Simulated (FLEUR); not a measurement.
**InPt: band structure with SCAN**

The system is InPt.

```
Pt In
1.0
     1.58244    0.91362    4.32863
    -1.58244    0.91362    4.32863
     0.00000   -1.82725    4.32863
Pt In
1 1
Direct
  0.00000 0.00000 0.00000
  0.50000 0.50000 0.50000
```

The cell comes from a database or a generator and needn't be the stable form of this composition.

```yaml
Program: FLEUR MaX-R8.1 (later development tree)
Task: band structure
Functional: SCAN
Potentials_or_basis: all-electron
Basis: FLAPW
Kmax: 4.39 1/bohr
k_mesh: 10 × 10 × 10
Occupations: fermi-dirac, width 0.05 eV
Spin: no spin polarisation
Gmax: 13.6 1/bohr
Muffin-tin_radii: Pt 2.66, In 2.23 bohr
lmax: Pt 10, In 9
lnonsphr: Pt 10, In 9
Local_orbitals_a_species: Pt 5, In 5
Max_iterations: 80
Mixing_factor: 0.05
Mixer: Anderson
Mixer_history: 30
Density_convergence: 0.0001 me/bohr^3
```

```yaml
Band_gap_along_the_path: none (metal or under the smearing width)
Valence_electrons_inside_the_program's_atomic_spheres: Pt 16.97; In 18.50 (radii Pt 2.66, In 2.23 bohr)
```

Levels at the corners of the path, in eV from the Fermi level:
```
point  band 17  band 18  band 19  band 20  band 21  band 22  band 23  band 24
    Γ    -2.93    -2.10    -2.10    -1.39     3.28    11.00    11.00    12.04
    L    -3.89    -2.97    -0.98     0.48     3.47     4.96     8.94     9.33
   B1    -3.52    -2.84    -0.47     0.54     1.08     1.94     6.72     7.90
    B    -3.52    -2.84    -0.47     0.54     1.08     1.94     6.72     7.90
    Z    -3.09    -3.09    -2.29    -2.29    11.39    12.43    13.06    13.06
    Γ    -2.93    -2.10    -2.10    -1.39     3.28    11.00    11.00    12.04
    X    -3.48    -3.05    -0.29     0.25     0.99     3.53     4.66     9.39
    Q    -3.48    -3.05    -0.29     0.25     0.99     3.53     4.66     9.39
    F    -2.83    -2.38    -0.95    -0.56     0.98     3.65     5.49    10.47
   P1    -2.55    -1.90    -1.52    -1.02     0.89     5.55     6.16     9.98
    Z    -3.09    -3.09    -2.29    -2.29    11.39    12.43    13.06    13.06
    L    -3.89    -2.97    -0.98     0.48     3.47     4.96     8.94     9.33
    P    -2.55    -1.90    -1.52    -1.02     0.89     5.55     6.16     9.98
```

Core levels (eV from the Fermi level):
```csv
atom,levels
1 Pt,"1s1/2 -78314.4, 2s1/2 -13744.0, 2p1/2 -13169.7, 2p3/2 -11440.6, 3s1/2 -3225.4, 3p1/2 -2968.2, 3p3/2 -2588.1, 4s1/2 -690.3, 3d3/2 -2161.3, 3d5/2 -2079.3, 4p1/2 -581.3, 4p3/2 -490.8, 4d3/2 -312.6, 4d5/2 -295.8, 4f5/2 -68.2, 4f7/2 -64.7"
2 In,"1s1/2 -27734.3, 2s1/2 -4147.7, 2p1/2 -3867.1, 2p3/2 -3656.2, 3s1/2 -783.6, 3p1/2 -670.4, 3p3/2 -632.3, 3d3/2 -432.5, 3d5/2 -424.6"
```

Run time: 3.9 min on 1 thread of Arm Neoverse V1, with other jobs on the host, peak memory 0.11 GiB.

Caveat: the meta-GGA is that of a development version, with a GGA for the radial functions and cores and without core tails; spin-orbit coupling is left out, which moves the levels of the heavy elements.
